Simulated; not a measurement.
# Na3SbF6: a trial structure relaxed, part 3 of 3

Aim: relax Na3SbF6 from this start, structure listed in a database for this formula (P-1, No. 2), and see where it ends.

DFT PBE, scalar-relativistic, plane waves, PAW.

## 5. Variant: scf.algorithm direct_min, n_extra_bands 1, f_tol 0.02, max_displacement 0.3

input.yaml

```yaml
crystal:
  lattice:
    - [5.3305107281, 0.014524051, 0.2067435948]
    - [0.0003223951, 6.6555121122, -0.5031521071]
    - [-1.9502420837, -2.8977253392, 5.9460656178]
  atoms:
    - { symbol: Na, position: [0.5, 0.5, 0.0] }
    - { symbol: Na, position: [0.0, 0.0, 0.5] }
    - { symbol: Na, position: [0.0, 0.5, 0.5] }
    - { symbol: Sb, position: [0.0, 0.0, 0.0] }
    - { symbol: F, position: [0.2135364225, 0.1909149459, 0.3817935542] }
    - { symbol: F, position: [0.7864635775, 0.8090850541, 0.6182064458] }
    - { symbol: F, position: [0.2056340878, 0.6910071058, 0.8763578432] }
    - { symbol: F, position: [0.7943659122, 0.3089928942, 0.1236421568] }
    - { symbol: F, position: [0.2062755205, 0.1848245387, 0.8762443347] }
    - { symbol: F, position: [0.7937244795, 0.8151754613, 0.1237556653] }
basis:
  ecutwfc: 420
kpoints:
  mp_grid: { grid: [6, 4, 4] }
hamiltonian:
  xc: pbe
scf:
  occupations: { method: gaussian, width: 0.02 }
  algorithm: direct_min
  n_extra_bands: 1
output:
  forces: true
  eigenvalues: true
  stress: true
relax:
  adjacent_minimum: "off"
  f_tol: 0.02
  max_steps: 80
  cell: { stress_tol: 0.05 }
  max_displacement: 0.3
```

Command:

```
$ dft run input.yaml --threads 1 --pin off --max-ram 2560MiB --backend cpu --events-out ev --progress --plain --runs-dir out
```

The log of the run:

```text
Warning: RAYON_NUM_THREADS=1 ignored (pool sized by the plan → 1); use --threads N
scf.n_extra_bands = 1 over 42 filled bands (N_el = 84.0): the run solves 43 bands
Engine: dft, aarch64-unknown-linux-gnu
Pseudopotentials: kind: paw
Pseudopotential: Na, paw, valence charge 9, recommended cutoff 420 eV (normal), Na.paw
Pseudopotential: Sb, paw, valence charge 15, recommended cutoff 420 eV (normal), Sb.paw
Pseudopotential: F, paw, valence charge 7, recommended cutoff 420 eV (normal), F.paw
Functional definition: PBE
  parameter kappa = 0.804
  parameter beta = 0.06672455060314922
  exchange = pbe_x(kappa = kappa, mu = beta*pi^2/3)
  correlation = pbe_c(beta = beta)
Crystal: 10 atoms, lattice volume = 205.876 Å³
Basis set: ecut = 420 eV, 4027 PW (Γ), exchange–correlation on 72×90×96 points (8 copies of the dense FFT grid, shifted against one another)
Bands: 43, of which v1, the nominal top of the filled ones, is band 42 counted from 1 (41 counted from 0)
Symmetry: 2 space group operations
Space group: P-1 (ITA 2), of the structure as read, at distance tolerance 5.9e-5 Å
k-points: 52 of 96
Non-local potential: Na, projectors of the file, l = 0: 3, l = 1: 2, l = 2: 1
Non-local potential: Sb, projectors of the file, l = 0: 2, l = 1: 2, l = 2: 2, l = 3: 2
Non-local potential: F, projectors of the file, l = 0: 2, l = 1: 2, l = 2: 1
PAW form: soft (Blöchl's): semilocal exchange-correlation on the pseudo side does not see the compensation charge
PAW one-centre angular grid: Na, 110 points (default); XC on 64 Gauss nodes
PAW one-centre angular grid: Sb, 590 points (default); XC on 64 Gauss nodes
PAW one-centre angular grid: F, 110 points (default); XC on 64 Gauss nodes
Initial density: superposition of atomic densities (neutral atoms: chi_scale 0, normalization atom), corrected by the library's trained network
Initial wavefunctions: pseudopotential atomic-orbital guess
Functional: x = pbe(κ = 0.804, μ = 0.2195149727645171), c = pbe(β = 0.06672455060314922)
SCF iter   1: F=—  HF=-15801.826385 eV  |F-HF|=—  |Δ(HF+E_count)|=         —  Δρ=1.55e-3  dr2=4.17e-3  ethr=1.77e-3  ⟨swp⟩=5.2  Hψ=8624  notcnv=0
preconditioner: auto → Resta (q_TF=auto, 2.350 Å⁻¹)  ε∞=2.7  [insulator: Δε(μ)=3.489 eV  Ē_g=17.439 eV  σ=0.020 eV  W_gap=1.00  n_scr=46 (ndim 8)  ℏωp=22.9 eV  f_vac=0.388  D(μ)=0.00/eV (n_scr^D=0)  ε∞_Penn≈2.7  vacuum switching on, ρ_ref=2.2e-2 e/Å³]
SCF iter   2: F=—  HF=-15801.829750 eV  |F-HF|=—  |Δ(HF+E_count)|=   3.36e-3  Δρ=1.69e-3  dr2=4.39e-3  ethr=4.96e-6  ⟨swp⟩=5.0  Hψ=7784  notcnv=0  defer=17
iter 3 solved again at ethr=3.37e-7 eV; its pass at ethr=4.96e-6 eV (dr2=2.83e-4 eV) is discarded
SCF iter   3: F=—  HF=-15801.828487 eV  |F-HF|=—  |Δ(HF+E_count)|=   1.26e-3  Δρ=5.32e-4  dr2=3.18e-4  ethr=3.37e-7  ⟨swp⟩=3.0  Hψ=10012  notcnv=0
SCF iter   4: F=—  HF=-15801.828391 eV  |F-HF|=—  |Δ(HF+E_count)|=   9.59e-5  Δρ=6.93e-5  dr2=5.66e-6  ethr=3.37e-7  ⟨swp⟩=2.0  Hψ=4464  notcnv=0
SCF iter   5: F=—  HF=-15801.828390 eV  |F-HF|=—  |Δ(HF+E_count)|=   1.66e-6  Δρ=1.47e-5  dr2=2.80e-7  ethr=6.74e-9  ⟨swp⟩=3.2  Hψ=5424  notcnv=0
SCF iter   6: F=-15801.828389 eV  HF=-15801.828389 eV  |F-HF|=2.22e-8  |Δ(HF+E_count)|=   8.15e-8  Δρ=3.98e-6  dr2=2.64e-8  ethr=3.33e-10  ⟨swp⟩=3.3  Hψ=5495  notcnv=0
SCF 1 converged in 6 iterations: F = -15801.828389 eV  dr2 = 2.64e-8
  Residual-converged pass: ⟨swp⟩=4.0  Hψ=6444  notcnv=0  max |occ|·‖R‖ = 6.5e-6 eV (tolerance 6.7e-6 eV)  dr2=2.66e-8  dr2_onsite=1.04e-9  max |Δocc| = 0.0e0
relax step   1: F+E_penalty+E_count = -15801.82838942 eV  Δ(F+E_penalty+E_count) = +0.000e0 eV  max|allowed force component| = 7.214e-4 eV/Å  Δτ_max = 0.0000 Å  P = +0.005 GPa  Ω = 205.876 Å³  (6 SCF iters, dr2 threshold 1.00e-7 eV, accepted)
Initial density: handed on by an earlier stage of this run
Initial wavefunctions: pseudopotential atomic-orbital guess (no wavefunctions were taken with the density)
iter 1 solved again at ethr=1.28e-5 eV; its pass at ethr=1.00e-1 eV (dr2=1.07e-2 eV) is discarded
SCF iter   1: F=—  HF=-15801.828384 eV  |F-HF|=—  |Δ(HF+E_count)|=         —  Δρ=1.17e-5  dr2=1.40e-7  ethr=1.28e-5  ⟨swp⟩=10.7  Hψ=15860  notcnv=0
eigensolver tolerance schedule: the retry pair's looser diagonalisation over-reported the residual by 76606.03 of it (diagonalisation noise at an unbounded share of the residual, at the tolerance the schedule requests for it); recorded, not acted on — ethr = c·dr2/N_el stays at c = 1.0e-1
preconditioner: auto → Resta (q_TF=auto, 2.350 Å⁻¹)  ε∞=2.7  [insulator: Δε(μ)=3.500 eV  Ē_g=17.443 eV  σ=0.020 eV  W_gap=1.00  n_scr=46 (ndim 8)  ℏωp=22.9 eV  f_vac=0.389  D(μ)=0.00/eV (n_scr^D=0)  ε∞_Penn≈2.7]
SCF iter   2: F=—  HF=-15801.828390 eV  |F-HF|=—  |Δ(HF+E_count)|=   5.34e-6  Δρ=2.48e-5  dr2=6.92e-7  ethr=1.67e-10  ⟨swp⟩=6.6  Hψ=10094  notcnv=0
SCF iter   3: F=—  HF=-15801.828390 eV  |F-HF|=—  |Δ(HF+E_count)|=   1.39e-7  Δρ=1.42e-5  dr2=2.35e-7  ethr=1.67e-10  ⟨swp⟩=4.9  Hψ=7092  notcnv=0
iter 4 solved again at ethr=4.77e-12 eV; its pass at ethr=1.67e-10 eV (dr2=4.00e-9 eV) is discarded
SCF iter   4: F=—  HF=-15801.828389 eV  |F-HF|=—  |Δ(HF+E_count)|=   7.12e-8  Δρ=9.22e-7  dr2=4.70e-9  ethr=4.77e-12  ⟨swp⟩=4.0  Hψ=9413  notcnv=0
SCF iter   5: F=—  HF=-15801.828389 eV  |F-HF|=—  |Δ(HF+E_count)|=   2.04e-9  Δρ=1.79e-7  dr2=3.55e-11  ethr=4.77e-12  ⟨swp⟩=2.0  Hψ=4420  notcnv=0
SCF iter   6: F=-15801.828389 eV  HF=-15801.828389 eV  |F-HF|=7.28e-12  |Δ(HF+E_count)|=    0.00e0  Δρ=7.05e-8  dr2=3.97e-12  ethr=1.00e-12  ⟨swp⟩=2.0  Hψ=4420  notcnv=0
SCF 2 converged in 6 iterations: F = -15801.828389 eV  dr2 = 3.97e-12
  Residual-converged pass: ⟨swp⟩=3.0  Hψ=5710  notcnv=0  max |occ|·‖R‖ = 1.9e-7 eV (tolerance 2.1e-7 eV)  dr2=2.53e-12  dr2_onsite=3.15e-13  max |Δocc| = 0.0e0
relax step   2: F+E_penalty+E_count = -15801.82838944 eV  Δ(F+E_penalty+E_count) = -1.426e-8 eV  max|allowed force component| = 7.111e-4 eV/Å  Δτ_max = 0.0000 Å  P = +0.005 GPa  Ω = 205.876 Å³  stress off target by 3.57e-2 GPa  SCF on the basis re-selected at this cell (its energy is not comparable with the rows above)  (6 SCF iters)
basis re-selected at this cell: Δ(F+E_penalty+E_count) = -1.426e-8 eV, ΔP = +0.000 GPa vs the last step (what re-selecting the basis moved, of the pressure what is left beyond the Pulay correction that the steps carried, after the strain that the cell walked since its last selection, with what the two solves' SCF thresholds leave and, on support functions, any second-order correction that the steps lacked; it is no measure of the basis error at this ecutwfc). This SCF's stress stands 3.57e-2 GPa from its target on what of the cell is left free (relax.cell.stress_tol is 5.00e-2 GPa) and its largest allowed force component is 7.11e-4 eV/Å (relax.f_tol is 2.00e-2 eV/Å): within both
SCF converged after 6 iterations
Stability not checked: this state was not tested for a lower state beside it, because a direct minimisation reached the state, and no test of it is asked (direct_minimisation; see scf.lower_state_search)
Free energy (F): -15801.828389 eV
Harris-Foulkes:  -15801.828389 eV  (|F-HF|=7.28e-12)
Internal energy: -15801.828389 eV  (E = F + TS)
E sigma→0 (E₀):  -15801.828389 eV
Fermi energy:    2.555676 eV
--- Per-component energies (eV) ---
  E_band       = -1286.015180
  E_kinetic    = 1807.536582
  E_local      = -11396.656828  (includes V_loc(G=0)·N_el)
  E_nonlocal   = 1145.709789
  E_hartree    = 4511.255719
  E_xc         = -736.622274
  E_vxc        = -862.769186  (∫ρ·V_xc dr)
  E_paw        = -6563.390830  (= ΣΔE_a)
  E_vpaw       = -1002.358836  (= ΣTr[D̂ρ^β])
  E_aug_tail   = 0.012010  (compensation charges beyond the density's cutoff)
  E_ewald      = -4569.672557
  E_smearing   = -0.000000  (= −TS)
  E_closure    = -0.000000  (closes the sum)
  Σ components = -15801.828389   (vs F -15801.828389, Δ=0.00e0)
--- Forces (eV/Å), atoms counted from 1 ---
  atom   1  Na     0.00000000     0.00000000     0.00000000
  atom   2  Na     0.00000000     0.00000000     0.00000000
  atom   3  Na     0.00000000     0.00000000     0.00000000
  atom   4  Sb     0.00000000     0.00000000     0.00000000
  atom   5  F     -0.00056160    -0.00003752     0.00030184
  atom   6  F      0.00056160     0.00003752    -0.00030184
  atom   7  F     -0.00020520     0.00045740     0.00071113
  atom   8  F      0.00020520    -0.00045740    -0.00071113
  atom   9  F     -0.00032470    -0.00021854     0.00070252
  atom  10  F      0.00032470     0.00021854    -0.00070252
  max |Σ_I F_I| component: 0.00e0 eV/Å
--- Stress (GPa, compression-positive) ---
        0.033123       0.000060      -0.011676
        0.000060       0.001471      -0.002271
       -0.011676      -0.002271      -0.018424
  P = ⅓ Tr σ = 0.0054 GPa (0.054 kbar)
--- Band table (eV; the first three rows and the last of 52) ---
  k-point 0: bands = ["-49.0331", "-49.0298", "-48.7567", "-27.6594", "-27.6519", "-27.6435", "-27.6148", "-27.5990", "-21.4326", "-21.3011", "-21.2448", "-21.0540", "-21.0294", "-20.9654", "-20.9104", "-20.7559", "-20.7376", "-20.7364", "-20.5346", "-20.4490", "-20.2539", "-20.1574", "-20.1461", "-7.4284", "-3.7406", "-3.6744", "-3.4662", "-2.6606", "-2.6441", "-2.3699", "-2.2697", "-2.2481", "-2.1565", "-2.0754", "-1.8829", "-1.8156", "-1.8145", "-1.7752", "-1.6770", "-1.5721", "-1.3587", "0.2517", "4.8851"]
  k-point 1: bands = ["-49.0331", "-49.0298", "-48.7567", "-27.6594", "-27.6519", "-27.6435", "-27.6149", "-27.5991", "-21.4514", "-21.2480", "-21.2302", "-21.0537", "-21.0294", "-20.9650", "-20.9104", "-20.8634", "-20.7559", "-20.7353", "-20.5034", "-20.3643", "-20.2352", "-20.1958", "-20.1679", "-7.4009", "-3.8052", "-3.6619", "-3.3747", "-2.6011", "-2.5803", "-2.3918", "-2.3556", "-2.3183", "-2.2040", "-2.1800", "-1.9022", "-1.8419", "-1.8144", "-1.7889", "-1.6828", "-1.5633", "-1.3491", "0.4808", "4.7759"]
  k-point 2: bands = ["-49.0331", "-49.0298", "-48.7567", "-27.6595", "-27.6520", "-27.6436", "-27.6149", "-27.5991", "-21.4698", "-21.2091", "-21.1489", "-21.0528", "-21.0293", "-21.0120", "-20.9751", "-20.9102", "-20.7576", "-20.7404", "-20.4184", "-20.2971", "-20.2961", "-20.2074", "-20.1856", "-7.3727", "-3.8712", "-3.6490", "-3.2504", "-2.5558", "-2.4510", "-2.4340", "-2.4272", "-2.4211", "-2.3625", "-2.2071", "-1.9248", "-1.8688", "-1.8143", "-1.7955", "-1.6873", "-1.5534", "-1.3397", "0.6999", "4.7472"]
  k-point 51: bands = ["-49.0316", "-49.0314", "-48.7567", "-27.6594", "-27.6522", "-27.6434", "-27.6149", "-27.5991", "-21.3216", "-21.3211", "-21.2101", "-21.1412", "-21.0413", "-21.0406", "-20.9832", "-20.7559", "-20.7384", "-20.6627", "-20.4282", "-20.3460", "-20.2960", "-20.2779", "-20.1487", "-7.3570", "-3.8368", "-3.6848", "-3.3101", "-2.8141", "-2.5943", "-2.4420", "-2.4387", "-2.2420", "-2.1391", "-2.0699", "-1.9726", "-1.8835", "-1.8323", "-1.6437", "-1.6241", "-1.6212", "-1.5773", "0.7617", "4.7073"]
--- Relaxed structure (1 steps of the walk, 1 accepted, 1 SCFs on fresh bases) ---
  F+E_penalty+E_count = -15801.82838944 eV   max|allowed force component| = 7.111e-4 eV/Å   (the final SCF, on the basis selected at the relaxed cell)
  cell:  # Å, volume = 205.8759 Å³
    - [5.3305107281, 0.014524051, 0.2067435948]
    - [0.0003223951, 6.6555121122, -0.5031521071]
    - [-1.9502420837, -2.8977253392, 5.9460656178]
  atoms:
    - { symbol: Na, position: [0.5000000000000001, 0.5000000000000002, 6.938893903907228e-18] }
    - { symbol: Na, position: [2.7755575615628914e-17, -5.551115123125783e-17, 0.5000000000000001] }
    - { symbol: Na, position: [0.0, 0.5000000000000001, 0.5000000000000001] }
    - { symbol: Sb, position: [0.0, 0.0, 0.0] }
    - { symbol: F, position: [0.2135364225, 0.1909149459, 0.38179355420000005] }
    - { symbol: F, position: [0.7864635775, 0.8090850541000001, 0.6182064458000001] }
    - { symbol: F, position: [0.20563408780000003, 0.6910071058000001, 0.8763578432000002] }
    - { symbol: F, position: [0.7943659121999999, 0.3089928942000001, 0.12364215680000004] }
    - { symbol: F, position: [0.20627552050000006, 0.18482453870000004, 0.8762443347000002] }
    - { symbol: F, position: [0.7937244795, 0.8151754613000002, 0.12375566530000003] }
```

Run time: 3.6 min. Hardware: 1 thread of Arm Neoverse V1, shared host; peak memory 1.2 GiB.

```csv
run,ending,energy change,pressure (GPa),gap (eV),force (eV/Å),cycles,time
step 4,converged,0,0.0,3.50,0.00,-,61 s
variant,converged,0.0 meV/atom,0.0,3.50,0.00,-,3.6 min
```

With the changed solver, band count, convergence setting and walk settings the energy agrees within 0.5 meV/atom.

## 6. Results

What follows sums up all 3 parts. Changes of volume or cell count from the first structure of part 1.

Formation energies count from the elements, computed with the same settings in runs not shown here.

```
                          quantity                                                                        value
               cell (conventional)  a = 12.069 Å, b = 6.675 Å, c = 5.335 Å, α = 90.00°, β = 106.63°, γ = 90.00°
                       space group                                                                C2/m (No. 12)
                            volume                                                                20.59 Å³/atom
                   gap on the mesh                                                                      3.50 eV
formation energy from the elements                                                               -2.453 eV/atom
```

What this shows: The structure ended in another space group than at the start: P-1 to C2/m. With -2.45 eV/atom it lies under the elements, which doesn't yet make it stable against other compounds of them. Spin-orbit coupling is left out, which matters for the bands of Sb.

The gaps are Kohn-Sham values of a semilocal functional, not quasiparticle or optical gaps. Such gaps usually fall short of the measured ones; spin-orbit coupling, left out here, narrows gaps with Sb, so the two errors partly cancel.
